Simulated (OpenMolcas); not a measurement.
# Os²⁺ among point charges: CASSCF and CASPT2 levels and susceptibility, part 2 of 2

How does a field of 6 point charges split the states of Os²⁺, and what χT follows?

OpenMolcas 26.06; ANO-RCC-VDZP, DKH2, active space 6 electrons in 5 orbitals (5d), orbitals: per spin and parity. Surroundings: 6 point charges of -1.36 e arranged as an octahedron (Oh), 1.8 Å from the ion. Earlier steps stand in the parts before.

## 7. CASPT2: IPEA 0.25, imaginary shift 0.1 (closed shells correlated: 5s 5p)

File a.inp:

```
>>> COPY JOB001 $Project.JobIph
&CASPT2
Multistate=5 1 2 3 4 5
NoMult
Frozen=14 16
IPEA=0.25
Imaginary=0.1
MaxIter=60
WThr=0.0 0.3 0.05
PrWF=0.5
NoMix
>>> COPY JOB002 $Project.JobIph
&CASPT2
Multistate=45 1 2 3 4 5 6 7 8 9 10 11 12 13 14 15 16 17 18 19 20 21 22
23 24 25 26 27 28 29 30 31 32 33 34 35 36 37 38 39 40 41 42 43 44 45
NoMult
Frozen=14 16
IPEA=0.25
Imaginary=0.1
MaxIter=60
WThr=0.0 0.3 0.05
PrWF=0.5
NoMix
>>> COPY JOB003 $Project.JobIph
&CASPT2
Multistate=50 1 2 3 4 5 6 7 8 9 10 11 12 13 14 15 16 17 18 19 20 21 22
23 24 25 26 27 28 29 30 31 32 33 34 35 36 37 38 39 40 41 42 43 44 45 46
47 48 49 50
NoMult
Frozen=14 16
IPEA=0.25
Imaginary=0.1
MaxIter=60
WThr=0.0 0.3 0.05
PrWF=0.5
NoMix
```

Standard output:

```text
Orbital specifications:
      -----------------------

      Symmetry species                           1   2
                                                ag  au
      Frozen orbitals                           14  16
      Inactive orbitals                          1   3
      Active orbitals                            5   0
      Secondary orbitals                        16  13
      Deleted orbitals                           0   0
      Number of basis functions                 36  32
Type of calculation                        SS-CASPT2
      Fock operator                              state-specific
      IPEA shift                                 0.25
      Real shift                                 0.00
      Imaginary shift                            0.10
      The input orbitals will be transformed to quasi-canonical
Reference energy:      -17241.6688683020
      E2 (Non-variational):      -0.2488637559
      Shift correction:          -0.0002452227
      E2 (Variational):          -0.2491089786
      Total energy:          -17241.9179772807
      Residual norm:              0.0000006024
      Reference weight:           0.94701
      Contributions to the CASPT2 correlation energy
      Active & Virtual Only:         -0.0708479380
      One Inactive Excited:          -0.1133802749
      Two Inactive Excited:          -0.0646355430
Reference energy:      -17241.6688683020
      E2 (Non-variational):      -0.2489522232
      Shift correction:          -0.0002479018
      E2 (Variational):          -0.2492001251
      Total energy:          -17241.9180684271
      Residual norm:              0.0000005876
      Reference weight:           0.94685
      Contributions to the CASPT2 correlation energy
      Active & Virtual Only:         -0.0709317233
      One Inactive Excited:          -0.1133798243
      Two Inactive Excited:          -0.0646406756
::    CASPT2 Root  1     Total energy: -17241.91797728
::    CASPT2 Root  2     Total energy: -17241.91806843
::    CASPT2 Root  3     Total energy: -17241.91805176
::    CASPT2 Root  4     Total energy: -17241.81923461
::    CASPT2 Root  5     Total energy: -17241.81906067
Orbital specifications:
      -----------------------

      Symmetry species                           1   2
                                                ag  au
      Frozen orbitals                           14  16
      Inactive orbitals                          1   3
      Active orbitals                            5   0
      Secondary orbitals                        16  13
      Deleted orbitals                           0   0
      Number of basis functions                 36  32
Type of calculation                        SS-CASPT2
      Fock operator                              state-specific
      IPEA shift                                 0.25
      Real shift                                 0.00
      Imaginary shift                            0.10
      The input orbitals will be transformed to quasi-canonical
Reference energy:      -17241.6701337302
      E2 (Non-variational):      -0.2548346064
      Shift correction:          -0.0001962744
      E2 (Variational):          -0.2550308808
      Total energy:          -17241.9251646110
      Residual norm:              0.0000005777
      Reference weight:           0.94687
      Contributions to the CASPT2 correlation energy
      Active & Virtual Only:         -0.0760259225
      One Inactive Excited:          -0.1113267913
      Two Inactive Excited:          -0.0674818926
Reference energy:      -17241.6701337301
      E2 (Non-variational):      -0.2547657730
      Shift correction:          -0.0001953658
      E2 (Variational):          -0.2549611388
      Total energy:          -17241.9250948689
      Residual norm:              0.0000005659
      Reference weight:           0.94692
      Contributions to the CASPT2 correlation energy
      Active & Virtual Only:         -0.0759819293
      One Inactive Excited:          -0.1113138725
      Two Inactive Excited:          -0.0674699711
::    CASPT2 Root  1     Total energy: -17241.92516461
::    CASPT2 Root  2     Total energy: -17241.92509487
::    CASPT2 Root  3     Total energy: -17241.92519197
::    CASPT2 Root  4     Total energy: -17241.90703338
::    CASPT2 Root  5     Total energy: -17241.90702946
::    CASPT2 Root  6     Total energy: -17241.90703726
::    CASPT2 Root  7     Total energy: -17241.84628964
::    CASPT2 Root  8     Total energy: -17241.84628782
::    CASPT2 Root  9     Total energy: -17241.84623415
::    CASPT2 Root 10     Total energy: -17241.84262831
::    CASPT2 Root 11     Total energy: -17241.84262340
::    CASPT2 Root 12     Total energy: -17241.84264087
::    CASPT2 Root 13     Total energy: -17241.83985020
::    CASPT2 Root 14     Total energy: -17241.83974690
::    CASPT2 Root 15     Total energy: -17241.83478490
::    CASPT2 Root 16     Total energy: -17241.83482403
::    CASPT2 Root 17     Total energy: -17241.83478698
::    CASPT2 Root 18     Total energy: -17241.82479608
::    CASPT2 Root 19     Total energy: -17241.82479347
::    CASPT2 Root 20     Total energy: -17241.82481592
::    CASPT2 Root 21     Total energy: -17241.79803784
::    CASPT2 Root 22     Total energy: -17241.76379653
::    CASPT2 Root 23     Total energy: -17241.76389153
::    CASPT2 Root 24     Total energy: -17241.76379285
::    CASPT2 Root 25     Total energy: -17241.75133210
::    CASPT2 Root 26     Total energy: -17241.75130053
::    CASPT2 Root 27     Total energy: -17241.75047157
::    CASPT2 Root 28     Total energy: -17241.75061906
::    CASPT2 Root 29     Total energy: -17241.75047422
::    CASPT2 Root 30     Total energy: -17241.74551385
Orbital specifications:
      -----------------------

      Symmetry species                           1   2
                                                ag  au
      Frozen orbitals                           14  16
      Inactive orbitals                          1   3
      Active orbitals                            5   0
      Secondary orbitals                        16  13
      Deleted orbitals                           0   0
      Number of basis functions                 36  32
Type of calculation                        SS-CASPT2
      Fock operator                              state-specific
      IPEA shift                                 0.25
      Real shift                                 0.00
      Imaginary shift                            0.10
      The input orbitals will be transformed to quasi-canonical
Reference energy:      -17241.7107372750
      E2 (Non-variational):      -0.2601444265
      Shift correction:          -0.0002057300
      E2 (Variational):          -0.2603501566
      Total energy:          -17241.9710874315
      Residual norm:              0.0000000650
      Reference weight:           0.94493
      Contributions to the CASPT2 correlation energy
      Active & Virtual Only:         -0.0812932809
      One Inactive Excited:          -0.1098564045
      Two Inactive Excited:          -0.0689947412
Reference energy:      -17241.6400223418
      E2 (Non-variational):      -0.2555629719
      Shift correction:          -0.0001948455
      E2 (Variational):          -0.2557578174
      Total energy:          -17241.8957801592
      Residual norm:              0.0000005292
      Reference weight:           0.94663
      Contributions to the CASPT2 correlation energy
      Active & Virtual Only:         -0.0759155446
      One Inactive Excited:          -0.1139891498
      Two Inactive Excited:          -0.0656582775
::    CASPT2 Root  1     Total energy: -17241.97108743
::    CASPT2 Root  2     Total energy: -17241.89578016
::    CASPT2 Root  3     Total energy: -17241.89578159
::    CASPT2 Root  4     Total energy: -17241.89578351
::    CASPT2 Root  5     Total energy: -17241.86055489
::    CASPT2 Root  6     Total energy: -17241.86055711
::    CASPT2 Root  7     Total energy: -17241.86055550
::    CASPT2 Root  8     Total energy: -17241.81328815
::    CASPT2 Root  9     Total energy: -17241.81344680
::    CASPT2 Root 10     Total energy: -17241.81338540
::    CASPT2 Root 11     Total energy: -17241.81351802
::    CASPT2 Root 12     Total energy: -17241.81334679
::    CASPT2 Root 13     Total energy: -17241.81301071
::    CASPT2 Root 14     Total energy: -17241.79348227
::    CASPT2 Root 15     Total energy: -17241.79348991
::    CASPT2 Root 16     Total energy: -17241.79344617
::    CASPT2 Root 17     Total energy: -17241.78790576
::    CASPT2 Root 18     Total energy: -17241.78756543
::    CASPT2 Root 19     Total energy: -17241.78759707
::    CASPT2 Root 20     Total energy: -17241.78758072
::    CASPT2 Root 21     Total energy: -17241.76083524
::    CASPT2 Root 22     Total energy: -17241.76077683
::    CASPT2 Root 23     Total energy: -17241.73858262
::    CASPT2 Root 24     Total energy: -17241.73860102
::    CASPT2 Root 25     Total energy: -17241.73856020
::    CASPT2 Root 26     Total energy: -17241.72140461
::    CASPT2 Root 27     Total energy: -17241.72103948
::    CASPT2 Root 28     Total energy: -17241.71671081
::    CASPT2 Root 29     Total energy: -17241.71539939
::    CASPT2 Root 30     Total energy: -17241.70849259
```

This run: 8.5 s of run time, 1 thread of Intel Xeon 6975P-C (Granite Rapids), shared host.

SS-CASPT2: lowest energy less the reference's lowest, -0.2604 hartree; reference weights 0.931 to 0.951.

States without spin-orbit coupling:

```
state  degeneracy  E (cm-1)  free-ion L (%)
  1A1           1         0          G (54)
  3T1           3     10082          H (44)
  5T2           3     11644         D (100)
  3T2           3     14058          G (37)
  1T1           3     16528          I (58)
  1T2           3     24259          I (38)
  3T1           3     27394          H (69)
  3T2           3     28193          H (51)
   3E           2     28815          G (51)
  3T1           3     29912          G (47)
  3T2           3     32106          D (54)
   5E           2     33347         D (100)
   1E           2     34601          G (73)
  1T2           3     34614          I (60)
  1A1           1     34694          I (51)
  3A2           1     37980         F (100)
  1T1           3     38982          G (45)
  1A2           1     40204          F (51)
  1T2           3     40275          F (29)
  3T1           3     45488          H (54)
   1E           2     46151          D (57)
  3T1           3     47880          P (37)
   3E           2     48234          H (68)
  3T2           3     48409          F (47)
```

With spin-orbit coupling:

| E (cm-1) | Degeneracy | Label | 2S+1 |
| --- | --- | --- | --- |
| 0 | 1 | A1 | 1 |
| 8600 | 2 | E | 3 |
| 9560 | 3 | T1 | 3 |
| 9720 | 3 | T2 | 3 |
| 12690 | 3 | T2 | 5 |
| 12920 | 1 | A1 | 5 |
| 13730 | 3 | T1 | 5 |
| 15890 | 2 | E | 3 |
| 16860 | 3 | T1 | 5 |
| 18590 | 2 | E | 3 |
| 18700 | 3 | T2 | 5 |
| 19460 | 3 | T2 | 3 |
| 19560 | 1 | A2 | 3 |
| 20320 | 3 | T1 | 5 |
| 21020 | 3 | T1 | 1 |
| 21720 | 1 | A1 | 3 |
| 25780 | 3 | T2 | 1 |
| 28370 | 2 | E | 3 |
| 29900 | 3 | T2 | 3 |
| 30330 | 1 | A1 | 3 |
| 30380 | 3 | T1 | 3 |
| 30630 | 2 | E | 3 |
| 31210 | 1 | A2 | 3 |
| 31480 | 3 | T2 | 3 |

Powder χT (cm³ K/mol): 0.00 at 2 K, 0.00 at 5 K, 0.00 at 10 K, 0.01 at 20 K, 0.01 at 50 K, 0.03 at 100 K, 0.04 at 150 K, 0.06 at 200 K, 0.07 at 250 K, 0.09 at 300 K.

## 8. The methods side by side

A. CASSCF
B. SS-CASPT2, IPEA 0.25, imaginary shift 0.1 (closed shells correlated: 5s 5p)

```
method  ground state  first state of that spin (cm-1)  first gap with spin-orbit (cm-1)  χT at 300 K
     A           1A1                        1T1 15520                            7465.6         0.10
     B           1A1                        1T1 16530                            8601.3         0.09
```

## 9. Outcome

The summary covers parts 1 to 2.

| quantity | value |
| --- | --- |
| method | SS-CASPT2, IPEA 0.25, imaginary shift 0.1 (closed shells correlated: 5s 5p) |
| spin-free ground state | 1A1, 1-fold in its orbital part |
| first state of the same spin within the active space | 1T1 at 16500 cm⁻¹ |
| lowest level | 1-fold A1 |
| next level | 8601.3 cm⁻¹ |
| χT at 300 K | 0.09 cm³ K/mol |
| effective moment at 300 K | 0.84 μB |

Cost by method:

| method | time of its own steps | time with the reference |
| --- | --- | --- |
| A. CASSCF | 21 s | 21 s |
| B. SS-CASPT2, IPEA 0.25, imaginary shift 0.1, +5s 5p | 8.5 s | 30 s |

Times are of one thread on a shared host.

What this shows: The spin-free ground state (1A1) comes to 54 % from free-ion G terms and has less than the highest spin computed. CASPT2 does not keep the components of a term degenerate, and the means are used. The field of point charges can differ much from that of real complexes. With metal d orbitals alone active, the gaps between spin states are rough; where two lie within a few thousand cm-1, their order is open. This is an electrostatic model: the charges have no orbitals.
